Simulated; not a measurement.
# C2H6BCl2N: inputs that go wrong

Aim: try 3 inputs for C2H6BCl2N as typed, read how each ends, and find what has to change.

Program: an electronic-structure code, Gaussian basis. Level of theory: the settings change from run to run. These are calculated values, not measurements.

## Step 1: The relaxed structure

The geometry comes from an earlier relaxation with PBE0-D4 in a triple-zeta def2 set; it is a stationary point, not always the lowest conformer.

SMILES `CN(C)B(Cl)Cl`, 12 atoms, charge 0, spin multiplicity 1.

Atoms are counted from 1 here; the program's logs count them from 0.

Bond lengths: C1–N2 1.447 Å, C1–H7 1.095 Å, C1–H8 1.095 Å, C1–H9 1.086 Å, N2–C3 1.447 Å, N2–B4 1.388 Å, C3–H10 1.095 Å, C3–H11 1.095 Å, C3–H12 1.086 Å, B4–Cl5 1.769 Å, B4–Cl6 1.769 Å. Angles: N2–C1–H7 110.2°, N2–C1–H8 110.2°, N2–C1–H9 110.8°, H7–C1–H8 107.9°, H7–C1–H9 108.8°, H8–C1–H9 108.8°, C1–N2–C3 112.4°, C1–N2–B4 123.8°, C3–N2–B4 123.8°, N2–C3–H10 110.2°, N2–C3–H11 110.2°, N2–C3–H12 110.8°, H10–C3–H11 107.9°, H10–C3–H12 108.8°, H11–C3–H12 108.8°, N2–B4–Cl5 121.7°, N2–B4–Cl6 121.7°, Cl5–B4–Cl6 116.5°.

## Step 2: Attempt 1

The input, in.yaml:

```yaml
crystal:
  periodic: [false, false, false]
  atoms:
    - {symbol: C, position_ang: [-1.193753, -0.323287, 0.282875]}
    - {symbol: N, position_ang: [0.033415, 0.311554, -0.226950]}
    - {symbol: C, position_ang: [0.885319, -0.932598, 0.560085]}
    - {symbol: B, position_ang: [0.187991, 1.222178, -0.941611]}
    - {symbol: Cl, position_ang: [1.648104, 2.015652, -1.097680]}
    - {symbol: Cl, position_ang: [-1.254068, 2.650668, -1.146172]}
    - {symbol: H, position_ang: [-1.241469, -1.374109, -0.397709]}
    - {symbol: H, position_ang: [-1.297842, -0.714600, 1.406701]}
    - {symbol: H, position_ang: [-2.299872, 0.191716, -0.127851]}
    - {symbol: H, position_ang: [0.783125, -1.595710, -0.366963]}
    - {symbol: H, position_ang: [1.018648, -0.796155, 1.408660]}
    - {symbol: H, position_ang: [2.380322, -0.163603, 0.123226]}
basis:
  gaussian: {orbitals: "6-311G**"}
hamiltonian: {xc: {name: revPBE}, dispersion: d4}
accuracy: high
output: {forces: true}
```

Command:

```bash
dft run in.yaml --threads 4 --pin off --events-out ev --progress --plain --max-ram 11315MiB
```

The program printed:

```text
Error: <dir> can't be read: No such file or directory (os error 2)
```

Run time: 0.05 s. Hardware: 4 threads of Arm Neoverse V2, shared host.

**Diagnosis.** Nothing was computed: the input was turned down at the start. Its message: «<dir> can't be read: No such file or directory (os error 2)» The program finds no basis under the name given. The cure: name a listed orbital basis. Its coordinates are also moved off the relaxed structure.

## Step 3: Attempt 2

The input, in.yaml:

```yaml
crystal:
  periodic: [false, false, false]
  atoms:
    - {symbol: C, position_ang: [-1.191403, -0.555907, 0.434031]}
    - {symbol: N, position_ang: [-0.030397, 0.171687, 0.071965]}
    - {symbol: C, position_ang: [1.233462, -0.729494, 0.332272]}
    - {symbol: B, position_ang: [0.303367, 1.235697, -0.681870]}
    - {symbol: Cl, position_ang: [1.878077, 2.098481, -0.973729]}
    - {symbol: Cl, position_ang: [-1.333846, 2.433219, -1.180240]}
    - {symbol: H, position_ang: [-1.500489, -1.385887, -0.446030]}
    - {symbol: H, position_ang: [-1.329151, -0.771661, 1.233845]}
    - {symbol: H, position_ang: [-2.043029, 0.301982, 0.064421]}
    - {symbol: H, position_ang: [0.985630, -1.671066, -0.447458]}
    - {symbol: H, position_ang: [0.923771, -1.007741, 1.565445]}
    - {symbol: H, position_ang: [2.087219, -0.352624, 0.165647]}
basis:
  gaussian: {orbitals: cc-pVDZ, point_charges: [{charge: 2.00, position_ang: [5.533, -0.084, -0.450]}]}
hamiltonian: {xc: {name: wB97X}}
scf: {lower_state_search: full}
relax: {f_tol: 0.0001, max_steps: 2}
```

Same command.

The program printed:

```text
Functional definition: wB97X
  name "wB97X"
  cite "Chai & Head-Gordon, J. Chem. Phys. 128, 084106 (2008) doi:10.1063/1.2834918"
  cite "Becke, J. Chem. Phys. 107, 8554 (1997) doi:10.1063/1.475007"
  parameter omega = 0.3/bohr
  parameter cx = 0.157706
  parameter cx1 = 0.726479
  parameter cx2 = 1.04760
  parameter cx3 = -5.70635
  parameter cx4 = 13.2794
  parameter css1 = -4.33879
  parameter css2 = 18.2308
  parameter css3 = -31.7430
  parameter css4 = 17.2901
  parameter cos1 = 2.37031
  parameter cos2 = -11.3995
  parameter cos3 = 6.58405
  parameter cos4 = -3.78132
  # The coefficients of nought are those of the uniform gas.
  exchange = spin_sum(e_x_unif_sr(omega)*poly(b97_u_x, 1 - cx, cx1, cx2, cx3, cx4)) + cx*exact_x_sr(omega)
      + exact_x_lr(omega)
  correlation = spin_sum(e_c_pw_same_spin*poly(b97_u_same, 1, css1, css2, css3, css4))
      + integral(e_c_pw_opposite_spin*poly(b97_u_opposite, 1, cos1, cos2, cos3, cos4))
1350 factors; integrals over basis functions are off by at most 2.8e-4 eV
422 factors; integrals over basis functions are off by at most 3.7e-7 eV
mean field evaluation 1: about -29377.5886 eV, gradient 3.4e1 eV
mean field evaluation 2: about -29377.6299 eV, gradient 3.4e1 eV
mean field evaluation 4: about -29380.7096 eV, gradient 4.2e0 eV
mean field evaluation 8: about -29380.7594 eV, gradient 1.1e-1 eV
mean field evaluation 16: about -29380.7595 eV, gradient 2.9e-5 eV
mean field -29380.75951243 eV, -1079.7229970876 hartree, gradient 2.9e-5 eV, S^2 0.000000; 0 other end points of the search recorded, 0 dependent functions left out
the calculation of the forces begins
reference -29380.75948341 eV, -1079.7229960214 hartree; 32, 32 occupied and 90, 90 virtual orbitals, 1350 factors
relax step   1: F+E_penalty+E_count = -29380.75951243 eV  Δ(F+E_penalty+E_count) = +0.000e0 eV  max|allowed force component| = 2.387e1 eV/Å  Δτ_max = 0.0000 Å  (29 SCF iters, accepted)
these checks for a lower state are left out or cut short: starts, cluster_reference, orbital_swaps, neighbouring_geometries, increment
1350 factors; integrals over basis functions are off by at most 5.5e-4 eV
422 factors; integrals over basis functions are off by at most 3.6e-7 eV
mean field -29386.09676388 eV, -1079.9191374608 hartree, gradient 2.3e-5 eV, S^2 0.000000; 0 other end points of the search recorded, 0 dependent functions left out
the calculation of the forces begins
reference -29386.09673519 eV, -1079.9191364066 hartree; 32, 32 occupied and 90, 90 virtual orbitals, 1350 factors
relax step   2: F+E_penalty+E_count = -29386.09676388 eV  Δ(F+E_penalty+E_count) = -5.337e0 eV  max|allowed force component| = 3.882e0 eV/Å  Δτ_max = 0.1946 Å  (37 SCF iters, accepted)
Error: geometry relaxation did not converge after 2 steps: max|allowed force component| = 3.88e0 eV/Å (threshold 1.0e-4). Raise `relax.max_steps` over both its present limit and 2, loosen `relax.f_tol`, or start from a geometry closer to equilibrium. Where this run's directory can be resumed (`checkpoint.write`), a resume goes on for up to `relax.max_steps` more
```

Wall time 11 s (4 threads of Arm Neoverse V2, shared host); peak memory 0.45 GiB.

Diagnosis: The run did not converge. The relaxation is allowed too few steps for its threshold. The start was also shaken off the relaxed geometry, so there is far to go. Fix: raise relax.max_steps, and remove the point charge.

## Step 4: Attempt 3

The input, in.yaml:

```yaml
crystal:
  periodic: [false, false, false]
  atoms:
    - {symbol: C, position_ang: [-1.271289, -0.447161, 0.237655]}
    - {symbol: N, position_ang: [0.025052, 0.125611, -0.056696]}
    - {symbol: C, position_ang: [1.113455, -0.754504, 0.312063]}
    - {symbol: B, position_ang: [0.204279, 1.377925, -0.627995]}
    - {symbol: Cl, position_ang: [1.815343, 2.025360, -0.964329]}
    - {symbol: Cl, position_ang: [-1.166478, 2.409561, -1.057612]}
    - {symbol: H, position_ang: [-1.400747, -1.389748, -0.304735]}
    - {symbol: H, position_ang: [-1.356759, -0.660271, 1.308492]}
    - {symbol: H, position_ang: [-2.067387, 0.234445, -0.048851]}
    - {symbol: H, position_ang: [1.031951, -1.704006, -0.227574]}
    - {symbol: H, position_ang: [1.077360, -0.972546, 1.384714]}
    - {symbol: H, position_ang: [2.072221, -0.299765, 0.078766]}
basis:
  gaussian: {orbitals: def2-SVPD, final_grid: {core_spheres: 1, valence_spheres: 1, degree: 1}}
hamiltonian: {xc: {name: wB97M-V}}
output: {forces: true}
```

The command is unchanged.

The program printed, shortened:

```text
Functional definition: wB97M-V
  name "wB97M-V"
  cite "Mardirossian & Head-Gordon, J. Chem. Phys. 144, 214110 (2016) doi:10.1063/1.4952647"
  cite "Becke, J. Chem. Phys. 107, 8554 (1997) doi:10.1063/1.475007"
  cite "Vydrov & Van Voorhis, J. Chem. Phys. 133, 244103 (2010) doi:10.1063/1.3521275"
  # Of w^i u^j: cxij and so on, Table III.
[...]
  gx(w, u) = 1 - cx + cx01*u + cx10*w
  gss(w, u) = css00 + css04*u^4 + css10*w + css20*w^2 + css43*w^4*u^3
  gos(w, u) = cos00 + cos10*w + (cos20 + cos21*u)*w^2 + (cos60 + cos61*u)*w^6
[...]
      + integral(e_c_pw_mod_opposite_spin*gos(b97_w_opposite, b97_u_opposite)) + vv10(b, c)
1608 factors; their error is unknown
594 factors; integrals over basis functions are off by at most 2.7e-5 eV
[...]
Atom 2 at     1.113455    -0.754504     0.312063 Å, force    -0.144997     2.316731    -1.049843 eV/Å
Atom 3 at     0.204279     1.377925    -0.627995 Å, force    -0.503253    -3.515560     1.603986 eV/Å
Atom 4 at     1.815343     2.025360    -0.964329 Å, force    -9.104568    -8.339930     4.017872 eV/Å
Atom 5 at    -1.166478     2.409561    -1.057612 Å, force     6.431110   -10.338333     4.510681 eV/Å
Atom 6 at    -1.400747    -1.389748    -0.304735 Å, force     1.523721     4.086113     0.805561 eV/Å
Atom 7 at    -1.356759    -0.660271     1.308492 Å, force     1.398277     2.064135    -3.668599 eV/Å
Atom 8 at    -2.067387     0.234445    -0.048851 Å, force     1.871906    -3.554802     1.555697 eV/Å
Atom 9 at     1.031951    -1.704006    -0.227574 Å, force    -0.479880     4.339636     0.744446 eV/Å
Atom 10 at     1.077360    -0.972546     1.384714 Å, force    -0.607833     2.326751    -3.733794 eV/Å
Atom 11 at     2.072221    -0.299765     0.078766 Å, force    -2.802907    -2.949158     1.416640 eV/Å
Dipole moment:    -0.042289    -0.295527     0.134810 e Å
```

Wall time 19 s (4 threads of Arm Neoverse V2, shared host); peak memory 0.75 GiB.

What is wrong: It ended without an error, which proves nothing about the input. The integration grid is far too coarse. Its energy carries the error of the grid. Fix: drop final_grid and take the default grid.

## Step 5: How the tries ended

```
attempt              level          ended                                                      cause    time
      1    revPBE/6-311G**        refused            the program finds no basis under the name given  0.05 s
      2      wB97X/cc-pVDZ  not converged  the relaxation is allowed too few steps for its threshold    11 s
      3  wB97M-V/def2-SVPD      converged                     the integration grid is far too coarse    19 s
```

1 refused, 1 not converged, 1 converged. A refusal costs next to no computing time. The dangerous case is the input that converges on a wrong geometry, charge, spin, basis or grid: often only a look at the input shows it.
